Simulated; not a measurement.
I need a comparison of functionals at one structure of TiO2, space group C2/c. Use the Python package of the program (0.2.0). Use (first run): BLYP, PAW, the default cutoff (420 eV here), 6×6×6 k-points, fixed occupations. The script varies functional: blyp, lda, pbesol.

```
Ti O
1.0
     2.70603   -2.70666    0.00000
     2.70603    2.70666    0.00000
    -2.63353    0.00000    4.79664
Ti O
2 4
Direct
  0.13411 0.86589 0.25000
  0.86589 0.13411 0.75000
  0.33122 0.08876 0.66715
  0.66878 0.91124 0.33285
  0.91124 0.66878 0.83285
  0.08876 0.33122 0.16715
```

`tio2.py`
```python
"""Functional comparison for TiO2 (totals differ with the potentials too)."""

import dft as az


def main() -> None:
    xtal = (
        az.Lattice.of([2.70603, -2.70666, 0.0], [2.70603, 2.70666, 0.0], [-2.63353, 0.0, 4.79664])
        .atom("Ti", [0.13411, 0.86589, 0.25])
        .atom("Ti", [0.86589, 0.13411, 0.75])
        .atom("O", [0.33122, 0.08876, 0.66715])
        .atom("O", [0.66878, 0.91124, 0.33285])
        .atom("O", [0.91124, 0.66878, 0.83285])
        .atom("O", [0.08876, 0.33122, 0.16715])
    )

    model = (
        xtal.calculation()
        .pseudopotentials("paw")
        .kpoints(6, 6, 6)
        .occupations("fixed")
        .band_table()
    )

    rows = []
    for value in ["blyp", "lda", "pbesol"]:
        r = model.functional(value).run(threads=1).report
        rows.append((value, r["free_energy_ev"] / len(r["lattice"]["sites"]), r["n_iterations"], r["gap_by_band_count_ev"], r["n_kpoints"]))

    print("  functional   F/atom (eV)    iterations  gap by band count (eV)      k-points")
    for row in rows:
        print(f"{str(row[0]):>12s}  {row[1]:12.5f}  {row[2]:12d}  {row[3]:22.3f}  {row[4]:12d}")


if __name__ == "__main__":
    main()
```

`python tio2.py` gives:
```text
DeckWarning: basis.ecutwfc = 420 eV, auto-derived from the records' recommended cutoffs: set by Ti (normal level)
  functional   F/atom (eV)    iterations  gap by band count (eV)      k-points
        blyp   -1216.40853             7                   2.066            68
         lda   -1188.37972             7                   1.974            68
      pbesol   -1199.94416             7                   2.033            68
```
(Warnings from the package without file and line.)

What to keep in mind:
- No spin polarisation was allowed.
- Semilocal gaps usually lie well under measured ones.
- The structure comes from a database of computed cells and needn't be a stable or known phase.
- Gaps and levels are Kohn-Sham values on a finite set of k-points.
- Total energies of different functionals can't be compared; pressures, moments and gaps at this one structure can.
- Wall time of the script: 16 s on 1 thread of Arm Neoverse V2, on a shared host, peak memory 0.44 GiB.
